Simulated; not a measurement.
# TiSiH₂ (quintet): PBE, r2SCAN, PBE0, B3LYP, BHLYP over vertical spin and charge gaps and displaced geometries, def2-SVP, part 2 of 3

Gaussian basis; def2-SVP, all electrons in the functionals. Earlier steps stand in the parts before.

## Step 16: PBE0, charge 0, quintet

File in.yaml:

```yaml
crystal:
  periodic: [false, false, false]
  atoms:
    - {symbol: Ti, position_ang: [0.000000, 0.000000, 0.876466]}
    - {symbol: Si, position_ang: [0.000000, 0.000000, -1.616810]}
    - {symbol: H, position_ang: [0.000000, 1.527869, 1.713949]}
    - {symbol: H, position_ang: [0.000000, -1.527869, 1.713949]}
basis:
  gaussian: {orbitals: def2-SVP}
magnetization: {spin_polarized: true, initial_magnetization: 4}
hamiltonian: {xc: {name: PBE0}}
output: {orbitals: {seedname: orbitals}}
```

Command:

```
$ dft run in.yaml --threads 1 --pin off --events-out ev --progress --plain --max-ram 2393MiB
```

The log of the run, shortened:

```text
Functional definition: PBE0
  name "PBE0"
  cite "Adamo & Barone, J. Chem. Phys. 110, 6158 (1999) doi:10.1063/1.478522"
  cite "Perdew, Burke & Ernzerhof, Phys. Rev. Lett. 77, 3865 (1996) doi:10.1103/PhysRevLett.77.3865"
  parent pbe
[...]
622 factors; integrals over basis functions are off by at most 1.0e-3 eV
[...]
mean field -31005.94784925 eV, -1139.4475668735 hartree, gradient 4.1e-6 eV, S^2 6.026251; 5 other end points of the search recorded, 0 dependent functions left out
reference -31005.94789117 eV, -1139.4475684141 hartree; 21, 17 occupied and 38, 42 virtual orbitals, 622 factors
Total energy: -31005.94789117 eV, -1139.4475684141 hartree
```

Wall time 12 s (1 thread of Arm Neoverse V2, shared host).

From the report: ⟨S²⟩ of the determinant 6.026 (pure quintet: 6.00).

## Step 17: PBE0, charge 0, triplet

Changes to in.yaml since step 16:

```diff
@@ -9,3 +9,3 @@
   gaussian: {orbitals: def2-SVP}
-magnetization: {spin_polarized: true, initial_magnetization: 4}
+magnetization: {spin_polarized: true, initial_magnetization: 2}
 hamiltonian: {xc: {name: PBE0}}
```

Same command.

The log of the run, shortened:

```text
Functional definition: PBE0
  name "PBE0"
  cite "Adamo & Barone, J. Chem. Phys. 110, 6158 (1999) doi:10.1063/1.478522"
  cite "Perdew, Burke & Ernzerhof, Phys. Rev. Lett. 77, 3865 (1996) doi:10.1103/PhysRevLett.77.3865"
  parent pbe
[...]
622 factors; integrals over basis functions are off by at most 1.0e-3 eV
[...]
mean field -31005.72205950 eV, -1139.4392692534 hartree, gradient 7.4e-6 eV, S^2 2.896147; 17 other end points of the search recorded, 0 dependent functions left out
reference -31005.72209955 eV, -1139.4392707251 hartree; 20, 18 occupied and 39, 41 virtual orbitals, 622 factors
Total energy: -31005.72209955 eV, -1139.4392707251 hartree
```

Wall time 57 s (1 thread of Arm Neoverse V2, shared host).

From the report: ⟨S²⟩ of the determinant 2.896 (pure triplet: 2.00). The determinant is far from a pure spin state, so its energy mixes those of several spin states (harmless only where they are near-degenerate, as at dissociation).

From charge 0, quintet: +0.226 eV.

## Step 18: PBE0, charge 0, septet

Changes to in.yaml since step 17:

```diff
@@ -9,4 +9,4 @@
   gaussian: {orbitals: def2-SVP}
-magnetization: {spin_polarized: true, initial_magnetization: 2}
+magnetization: {spin_polarized: true, initial_magnetization: 6}
 hamiltonian: {xc: {name: PBE0}}
-output: {orbitals: {seedname: orbitals}}
+output: {forces: true, orbitals: {seedname: orbitals}}
```

Same command.

The log of the run:

```text
Functional definition: PBE0
  name "PBE0"
  cite "Adamo & Barone, J. Chem. Phys. 110, 6158 (1999) doi:10.1063/1.478522"
  cite "Perdew, Burke & Ernzerhof, Phys. Rev. Lett. 77, 3865 (1996) doi:10.1103/PhysRevLett.77.3865"
  parent pbe
  parameter a = 0.25
  parameter kappa = 0.804
  parameter beta = 0.06672455060314922
  exchange = (1 - a)*pbe_x(kappa = kappa, mu = beta*pi^2/3) + a*exact_x
  correlation = pbe_c(beta = beta)
622 factors; integrals over basis functions are off by at most 1.0e-3 eV
mean field evaluation 1: about -30994.5583 eV, gradient 3.6e1 eV
mean field evaluation 2: about -30941.5937 eV, gradient 6.9e1 eV
mean field evaluation 4: about -31002.9620 eV, gradient 4.2e0 eV
mean field evaluation 8: about -31003.2446 eV, gradient 4.2e-1 eV
mean field evaluation 16: about -31003.2744 eV, gradient 1.7e-2 eV
mean field evaluation 32: about -31003.1142 eV, gradient 2.0e0 eV
mean field -31003.27435933 eV, -1139.3493179312 hartree, gradient 1.0e-5 eV, S^2 12.007235; 3 other end points of the search recorded, 0 dependent functions left out
the calculation of the forces begins
reference -31003.27440975 eV, -1139.3493197842 hartree; 22, 16 occupied and 37, 43 virtual orbitals, 622 factors
Total energy: -31003.27440975 eV, -1139.3493197842 hartree
Atom 0 at     0.000000     0.000000     0.876466 Å, force    -0.000000     0.000000    -0.857489 eV/Å
Atom 1 at     0.000000     0.000000    -1.616810 Å, force     0.000000     0.000000    -0.326288 eV/Å
Atom 2 at     0.000000     1.527869     1.713949 Å, force     0.000000     1.092455     0.591888 eV/Å
Atom 3 at     0.000000    -1.527869     1.713949 Å, force     0.000000    -1.092455     0.591888 eV/Å
Dipole moment:    -0.000000    -0.000000     0.450047 e Å
```

Run time: 7.5 s. Hardware: 1 thread of Arm Neoverse V2, shared host.

From the report: ⟨S²⟩ of the determinant 12.007 (pure septet: 12.00).

From charge 0, quintet: +2.673 eV.

## Step 19: PBE0, charge 1, quartet

Changes to in.yaml since step 18:

```diff
@@ -9,3 +9,4 @@
   gaussian: {orbitals: def2-SVP}
-magnetization: {spin_polarized: true, initial_magnetization: 6}
+total_charge: 1
+magnetization: {spin_polarized: true, initial_magnetization: 3}
 hamiltonian: {xc: {name: PBE0}}
```

Same command.

The log of the run:

```text
Functional definition: PBE0
  name "PBE0"
  cite "Adamo & Barone, J. Chem. Phys. 110, 6158 (1999) doi:10.1063/1.478522"
  cite "Perdew, Burke & Ernzerhof, Phys. Rev. Lett. 77, 3865 (1996) doi:10.1103/PhysRevLett.77.3865"
  parent pbe
  parameter a = 0.25
  parameter kappa = 0.804
  parameter beta = 0.06672455060314922
  exchange = (1 - a)*pbe_x(kappa = kappa, mu = beta*pi^2/3) + a*exact_x
  correlation = pbe_c(beta = beta)
622 factors; integrals over basis functions are off by at most 1.0e-3 eV
mean field evaluation 1: about -30974.8304 eV, gradient 5.5e1 eV
mean field evaluation 2: about -30895.3198 eV, gradient 9.8e1 eV
mean field evaluation 4: about -30996.3152 eV, gradient 1.2e1 eV
mean field evaluation 8: about -30997.9861 eV, gradient 1.1e0 eV
mean field evaluation 16: about -30998.0456 eV, gradient 1.6e-2 eV
mean field evaluation 32: about -30992.1026 eV, gradient 2.1e1 eV
mean field evaluation 64: about -30997.9361 eV, gradient 1.1e0 eV
mean field -30998.04557638 eV, -1139.1571637020 hartree, gradient 3.2e-5 eV, S^2 3.788794; 6 other end points of the search recorded, 0 dependent functions left out
the calculation of the forces begins
reference -30998.04564002 eV, -1139.1571660407 hartree; 20, 17 occupied and 39, 42 virtual orbitals, 622 factors
Total energy: -30998.04564002 eV, -1139.1571660407 hartree
Atom 0 at     0.000000     0.000000     0.876466 Å, force    -0.000000    -0.000000     1.051887 eV/Å
Atom 1 at     0.000000     0.000000    -1.616810 Å, force     0.000000     0.000000    -0.328107 eV/Å
Atom 2 at     0.000000     1.527869     1.713949 Å, force     0.000000    -0.573384    -0.361890 eV/Å
Atom 3 at     0.000000    -1.527869     1.713949 Å, force     0.000000     0.573384    -0.361890 eV/Å
Dipole moment:    -0.000000    -0.000000    -0.438289 e Å
```

Wall time 20 s (1 thread of Arm Neoverse V2, shared host).

From the report: ⟨S²⟩ of the determinant 3.789 (pure quartet: 3.75).

From charge 0, quintet: +7.902 eV.

## Step 20: PBE0, charge 1, sextet

Changes to in.yaml since step 19:

```diff
@@ -10,3 +10,3 @@
 total_charge: 1
-magnetization: {spin_polarized: true, initial_magnetization: 3}
+magnetization: {spin_polarized: true, initial_magnetization: 5}
 hamiltonian: {xc: {name: PBE0}}
```

Launched as before.

The log of the run:

```text
Functional definition: PBE0
  name "PBE0"
  cite "Adamo & Barone, J. Chem. Phys. 110, 6158 (1999) doi:10.1063/1.478522"
  cite "Perdew, Burke & Ernzerhof, Phys. Rev. Lett. 77, 3865 (1996) doi:10.1103/PhysRevLett.77.3865"
  parent pbe
  parameter a = 0.25
  parameter kappa = 0.804
  parameter beta = 0.06672455060314922
  exchange = (1 - a)*pbe_x(kappa = kappa, mu = beta*pi^2/3) + a*exact_x
  correlation = pbe_c(beta = beta)
622 factors; integrals over basis functions are off by at most 1.0e-3 eV
mean field evaluation 1: about -30977.9208 eV, gradient 5.2e1 eV
mean field evaluation 2: about -30907.8733 eV, gradient 8.6e1 eV
mean field evaluation 4: about -30994.9857 eV, gradient 1.3e1 eV
mean field evaluation 8: about -30996.4856 eV, gradient 1.0e0 eV
mean field evaluation 16: about -30996.4968 eV, gradient 7.7e-3 eV
mean field evaluation 32: about -30996.4968 eV, gradient 5.6e-6 eV
mean field -30996.49676715 eV, -1139.1002460126 hartree, gradient 5.5e-6 eV, S^2 8.758312; 3 other end points of the search recorded, 0 dependent functions left out
the calculation of the forces begins
reference -30996.49683260 eV, -1139.1002484179 hartree; 21, 16 occupied and 38, 43 virtual orbitals, 622 factors
Total energy: -30996.49683260 eV, -1139.1002484179 hartree
Atom 0 at     0.000000     0.000000     0.876466 Å, force    -0.000000     0.000000    -0.361865 eV/Å
Atom 1 at     0.000000     0.000000    -1.616810 Å, force     0.000000    -0.000000     0.169442 eV/Å
Atom 2 at     0.000000     1.527869     1.713949 Å, force     0.000000     1.031250     0.096212 eV/Å
Atom 3 at     0.000000    -1.527869     1.713949 Å, force     0.000000    -1.031250     0.096212 eV/Å
Dipole moment:    -0.000000    -0.000000     0.076367 e Å
```

Wall time 7.5 s (1 thread of Arm Neoverse V2, shared host).

From the report: ⟨S²⟩ of the determinant 8.758 (pure sextet: 8.75).

From charge 0, quintet: +9.451 eV.

## Step 21: PBE0, displaced geometry v1

File in.yaml:

```yaml
crystal:
  periodic: [false, false, false]
  atoms:
    - {symbol: Ti, position_ang: [0.000410, 0.005511, 0.881488]}
    - {symbol: Si, position_ang: [-0.000423, -0.010632, -1.622941]}
    - {symbol: H, position_ang: [0.047541, 1.576547, 1.665205]}
    - {symbol: H, position_ang: [-0.055236, -1.542005, 1.695008]}
basis:
  gaussian: {orbitals: def2-SVP}
magnetization: {spin_polarized: true, initial_magnetization: 4}
hamiltonian: {xc: {name: PBE0}}
output: {orbitals: {seedname: orbitals}}
```

The command is unchanged.

The log of the run, shortened:

```text
Functional definition: PBE0
  name "PBE0"
  cite "Adamo & Barone, J. Chem. Phys. 110, 6158 (1999) doi:10.1063/1.478522"
  cite "Perdew, Burke & Ernzerhof, Phys. Rev. Lett. 77, 3865 (1996) doi:10.1103/PhysRevLett.77.3865"
  parent pbe
[...]
624 factors; integrals over basis functions are off by at most 1.0e-3 eV
[...]
mean field -31005.94283789 eV, -1139.4473827096 hartree, gradient 8.3e-6 eV, S^2 6.028424; 6 other end points of the search recorded, 0 dependent functions left out
reference -31005.94287914 eV, -1139.4473842256 hartree; 21, 17 occupied and 38, 42 virtual orbitals, 624 factors
Total energy: -31005.94287914 eV, -1139.4473842256 hartree
```

It took 8.5 s on 1 thread of Arm Neoverse V2, shared host.

From the report: ⟨S²⟩ of the determinant 6.028 (pure quintet: 6.00).

From charge 0, quintet: +0.005 eV.

## Step 22: PBE0, displaced geometry v2

File in.yaml:

```yaml
crystal:
  periodic: [false, false, false]
  atoms:
    - {symbol: Ti, position_ang: [0.060598, -0.001680, 0.871966]}
    - {symbol: Si, position_ang: [-0.104276, 0.006694, -1.609716]}
    - {symbol: H, position_ang: [-0.027656, 1.502139, 1.712863]}
    - {symbol: H, position_ang: [0.055453, -1.608869, 1.731077]}
basis:
  gaussian: {orbitals: def2-SVP}
magnetization: {spin_polarized: true, initial_magnetization: 4}
hamiltonian: {xc: {name: PBE0}}
output: {orbitals: {seedname: orbitals}}
```

The command is unchanged.

The log of the run, shortened:

```text
Functional definition: PBE0
  name "PBE0"
  cite "Adamo & Barone, J. Chem. Phys. 110, 6158 (1999) doi:10.1063/1.478522"
  cite "Perdew, Burke & Ernzerhof, Phys. Rev. Lett. 77, 3865 (1996) doi:10.1103/PhysRevLett.77.3865"
  parent pbe
[...]
623 factors; integrals over basis functions are off by at most 1.1e-3 eV
[...]
mean field -31005.91670505 eV, -1139.4464223452 hartree, gradient 2.8e-6 eV, S^2 6.029315; 6 other end points of the search recorded, 0 dependent functions left out
reference -31005.91674649 eV, -1139.4464238683 hartree; 21, 17 occupied and 38, 42 virtual orbitals, 623 factors
Total energy: -31005.91674649 eV, -1139.4464238683 hartree
```

It took 8 s on 1 thread of Arm Neoverse V2, shared host.

From the report: ⟨S²⟩ of the determinant 6.029 (pure quintet: 6.00).

From charge 0, quintet: +0.031 eV.

## Step 23: B3LYP, charge 0, quintet

File in.yaml:

```yaml
crystal:
  periodic: [false, false, false]
  atoms:
    - {symbol: Ti, position_ang: [0.000000, 0.000000, 0.876466]}
    - {symbol: Si, position_ang: [0.000000, 0.000000, -1.616810]}
    - {symbol: H, position_ang: [0.000000, 1.527869, 1.713949]}
    - {symbol: H, position_ang: [0.000000, -1.527869, 1.713949]}
basis:
  gaussian: {orbitals: def2-SVP}
magnetization: {spin_polarized: true, initial_magnetization: 4}
hamiltonian: {xc: {name: B3LYP}}
```

The command is unchanged.

The log of the run, shortened:

```text
Functional definition: B3LYP
  name "B3LYP"
  cite "Stephens, Devlin, Chabalowski & Frisch, J. Phys. Chem. 98, 11623 (1994) doi:10.1021/j100096a001"
  cite "Becke, Phys. Rev. A 38, 3098 (1988) doi:10.1103/PhysRevA.38.3098"
  cite "Lee, Yang & Parr, Phys. Rev. B 37, 785 (1988) doi:10.1103/PhysRevB.37.785"
  cite "Vosko, Wilk & Nusair, Can. J. Phys. 58, 1200 (1980) doi:10.1139/p80-159"
[...]
622 factors; integrals over basis functions are off by at most 1.0e-3 eV
[...]
mean field -31015.87464349 eV, -1139.8123698334 hartree, gradient 3.0e-6 eV, S^2 6.019836; 5 other end points of the search recorded, 0 dependent functions left out
reference -31015.87490142 eV, -1139.8123793119 hartree; 21, 17 occupied and 38, 42 virtual orbitals, 622 factors
Total energy: -31015.87490142 eV, -1139.8123793119 hartree
```

Wall time 11 s (1 thread of Arm Neoverse V2, shared host).

From the report: ⟨S²⟩ of the determinant 6.020 (pure quintet: 6.00).

## Step 24: B3LYP, charge 0, triplet

Changes to in.yaml since step 23:

```diff
@@ -9,3 +9,3 @@
   gaussian: {orbitals: def2-SVP}
-magnetization: {spin_polarized: true, initial_magnetization: 4}
+magnetization: {spin_polarized: true, initial_magnetization: 2}
 hamiltonian: {xc: {name: B3LYP}}
```

Launched as before.

The log of the run, shortened:

```text
Functional definition: B3LYP
  name "B3LYP"
  cite "Stephens, Devlin, Chabalowski & Frisch, J. Phys. Chem. 98, 11623 (1994) doi:10.1021/j100096a001"
  cite "Becke, Phys. Rev. A 38, 3098 (1988) doi:10.1103/PhysRevA.38.3098"
  cite "Lee, Yang & Parr, Phys. Rev. B 37, 785 (1988) doi:10.1103/PhysRevB.37.785"
  cite "Vosko, Wilk & Nusair, Can. J. Phys. 58, 1200 (1980) doi:10.1139/p80-159"
[...]
622 factors; integrals over basis functions are off by at most 1.0e-3 eV
[...]
mean field -31015.69483094 eV, -1139.8057618439 hartree, gradient 4.2e-6 eV, S^2 2.913126; 16 other end points of the search recorded, 0 dependent functions left out
reference -31015.69509502 eV, -1139.8057715488 hartree; 20, 18 occupied and 39, 41 virtual orbitals, 622 factors
Total energy: -31015.69509502 eV, -1139.8057715488 hartree
```

It took 50 s on 1 thread of Arm Neoverse V2, shared host.

From the report: ⟨S²⟩ of the determinant 2.913 (pure triplet: 2.00). The determinant is far from a pure spin state, so its energy mixes those of several spin states (harmless only where they are near-degenerate, as at dissociation).

From charge 0, quintet: +0.180 eV.

## Step 25: B3LYP, charge 0, septet

Changes to in.yaml since step 24:

```diff
@@ -9,3 +9,3 @@
   gaussian: {orbitals: def2-SVP}
-magnetization: {spin_polarized: true, initial_magnetization: 2}
+magnetization: {spin_polarized: true, initial_magnetization: 6}
 hamiltonian: {xc: {name: B3LYP}}
```

Same command.

The log of the run, shortened:

```text
Functional definition: B3LYP
  name "B3LYP"
  cite "Stephens, Devlin, Chabalowski & Frisch, J. Phys. Chem. 98, 11623 (1994) doi:10.1021/j100096a001"
  cite "Becke, Phys. Rev. A 38, 3098 (1988) doi:10.1103/PhysRevA.38.3098"
  cite "Lee, Yang & Parr, Phys. Rev. B 37, 785 (1988) doi:10.1103/PhysRevB.37.785"
  cite "Vosko, Wilk & Nusair, Can. J. Phys. 58, 1200 (1980) doi:10.1139/p80-159"
[...]
622 factors; integrals over basis functions are off by at most 1.0e-3 eV
[...]
mean field -31013.07637123 eV, -1139.7095352247 hartree, gradient 9.9e-6 eV, S^2 12.008224; 3 other end points of the search recorded, 0 dependent functions left out
reference -31013.07664240 eV, -1139.7095451898 hartree; 22, 16 occupied and 37, 43 virtual orbitals, 622 factors
Total energy: -31013.07664240 eV, -1139.7095451898 hartree
```

Wall time 7 s (1 thread of Arm Neoverse V2, shared host).

From the report: ⟨S²⟩ of the determinant 12.008 (pure septet: 12.00).

From charge 0, quintet: +2.798 eV.

## Step 26: B3LYP, charge 1, quartet

Changes to in.yaml since step 25:

```diff
@@ -9,3 +9,4 @@
   gaussian: {orbitals: def2-SVP}
-magnetization: {spin_polarized: true, initial_magnetization: 6}
+total_charge: 1
+magnetization: {spin_polarized: true, initial_magnetization: 3}
 hamiltonian: {xc: {name: B3LYP}}
```

The command is unchanged.

The log of the run, shortened:

```text
Functional definition: B3LYP
  name "B3LYP"
  cite "Stephens, Devlin, Chabalowski & Frisch, J. Phys. Chem. 98, 11623 (1994) doi:10.1021/j100096a001"
  cite "Becke, Phys. Rev. A 38, 3098 (1988) doi:10.1103/PhysRevA.38.3098"
  cite "Lee, Yang & Parr, Phys. Rev. B 37, 785 (1988) doi:10.1103/PhysRevB.37.785"
  cite "Vosko, Wilk & Nusair, Can. J. Phys. 58, 1200 (1980) doi:10.1139/p80-159"
[...]
622 factors; integrals over basis functions are off by at most 1.0e-3 eV
[...]
mean field -31008.05045282 eV, -1139.5248361297 hartree, gradient 2.2e-5 eV, S^2 3.776624; 7 other end points of the search recorded, 0 dependent functions left out
reference -31008.05074591 eV, -1139.5248469004 hartree; 20, 17 occupied and 39, 42 virtual orbitals, 622 factors
Total energy: -31008.05074591 eV, -1139.5248469004 hartree
```

Run time: 15 s. Hardware: 1 thread of Arm Neoverse V2, shared host.

From the report: ⟨S²⟩ of the determinant 3.777 (pure quartet: 3.75).

From charge 0, quintet: +7.824 eV.

## Step 27: B3LYP, charge 1, sextet

Changes to in.yaml since step 26:

```diff
@@ -10,3 +10,3 @@
 total_charge: 1
-magnetization: {spin_polarized: true, initial_magnetization: 3}
+magnetization: {spin_polarized: true, initial_magnetization: 5}
 hamiltonian: {xc: {name: B3LYP}}
```

The command is unchanged.

The log of the run, shortened:

```text
Functional definition: B3LYP
  name "B3LYP"
  cite "Stephens, Devlin, Chabalowski & Frisch, J. Phys. Chem. 98, 11623 (1994) doi:10.1021/j100096a001"
  cite "Becke, Phys. Rev. A 38, 3098 (1988) doi:10.1103/PhysRevA.38.3098"
  cite "Lee, Yang & Parr, Phys. Rev. B 37, 785 (1988) doi:10.1103/PhysRevB.37.785"
  cite "Vosko, Wilk & Nusair, Can. J. Phys. 58, 1200 (1980) doi:10.1139/p80-159"
[...]
622 factors; integrals over basis functions are off by at most 1.0e-3 eV
[...]
mean field -31006.44275788 eV, -1139.4657544305 hartree, gradient 4.4e-6 eV, S^2 8.758609; 8 other end points of the search recorded, 0 dependent functions left out
reference -31006.44304650 eV, -1139.4657650371 hartree; 21, 16 occupied and 38, 43 virtual orbitals, 622 factors
Total energy: -31006.44304650 eV, -1139.4657650371 hartree
```

It took 17 s on 1 thread of Arm Neoverse V2, shared host.

From the report: ⟨S²⟩ of the determinant 8.759 (pure sextet: 8.75).

From charge 0, quintet: +9.432 eV.

## Step 28: B3LYP, displaced geometry v1

File in.yaml:

```yaml
crystal:
  periodic: [false, false, false]
  atoms:
    - {symbol: Ti, position_ang: [0.000410, 0.005511, 0.881488]}
    - {symbol: Si, position_ang: [-0.000423, -0.010632, -1.622941]}
    - {symbol: H, position_ang: [0.047541, 1.576547, 1.665205]}
    - {symbol: H, position_ang: [-0.055236, -1.542005, 1.695008]}
basis:
  gaussian: {orbitals: def2-SVP}
magnetization: {spin_polarized: true, initial_magnetization: 4}
hamiltonian: {xc: {name: B3LYP}}
```

Launched as before.

The log of the run, shortened:

```text
Functional definition: B3LYP
  name "B3LYP"
  cite "Stephens, Devlin, Chabalowski & Frisch, J. Phys. Chem. 98, 11623 (1994) doi:10.1021/j100096a001"
  cite "Becke, Phys. Rev. A 38, 3098 (1988) doi:10.1103/PhysRevA.38.3098"
  cite "Lee, Yang & Parr, Phys. Rev. B 37, 785 (1988) doi:10.1103/PhysRevB.37.785"
  cite "Vosko, Wilk & Nusair, Can. J. Phys. 58, 1200 (1980) doi:10.1139/p80-159"
[...]
624 factors; integrals over basis functions are off by at most 1.0e-3 eV
[...]
mean field -31015.86982592 eV, -1139.8121927911 hartree, gradient 3.8e-6 eV, S^2 6.021621; 6 other end points of the search recorded, 0 dependent functions left out
reference -31015.87008286 eV, -1139.8122022334 hartree; 21, 17 occupied and 38, 42 virtual orbitals, 624 factors
Total energy: -31015.87008286 eV, -1139.8122022334 hartree
```

It took 9 s on 1 thread of Arm Neoverse V2, shared host.

From the report: ⟨S²⟩ of the determinant 6.022 (pure quintet: 6.00).

From charge 0, quintet: +0.005 eV.

## Step 29: B3LYP, displaced geometry v2

File in.yaml:

```yaml
crystal:
  periodic: [false, false, false]
  atoms:
    - {symbol: Ti, position_ang: [0.060598, -0.001680, 0.871966]}
    - {symbol: Si, position_ang: [-0.104276, 0.006694, -1.609716]}
    - {symbol: H, position_ang: [-0.027656, 1.502139, 1.712863]}
    - {symbol: H, position_ang: [0.055453, -1.608869, 1.731077]}
basis:
  gaussian: {orbitals: def2-SVP}
magnetization: {spin_polarized: true, initial_magnetization: 4}
hamiltonian: {xc: {name: B3LYP}}
```

Launched as before.

The log of the run, shortened:

```text
Functional definition: B3LYP
  name "B3LYP"
  cite "Stephens, Devlin, Chabalowski & Frisch, J. Phys. Chem. 98, 11623 (1994) doi:10.1021/j100096a001"
  cite "Becke, Phys. Rev. A 38, 3098 (1988) doi:10.1103/PhysRevA.38.3098"
  cite "Lee, Yang & Parr, Phys. Rev. B 37, 785 (1988) doi:10.1103/PhysRevB.37.785"
  cite "Vosko, Wilk & Nusair, Can. J. Phys. 58, 1200 (1980) doi:10.1139/p80-159"
[...]
623 factors; integrals over basis functions are off by at most 1.1e-3 eV
[...]
mean field -31015.84497630 eV, -1139.8112795843 hartree, gradient 9.8e-6 eV, S^2 6.022014; 4 other end points of the search recorded, 0 dependent functions left out
reference -31015.84523384 eV, -1139.8112890488 hartree; 21, 17 occupied and 38, 42 virtual orbitals, 623 factors
Total energy: -31015.84523384 eV, -1139.8112890488 hartree
```

Run time: 7.5 s. Hardware: 1 thread of Arm Neoverse V2, shared host.

From the report: ⟨S²⟩ of the determinant 6.022 (pure quintet: 6.00).

From charge 0, quintet: +0.030 eV.

(Continued in part 3 of 3.)
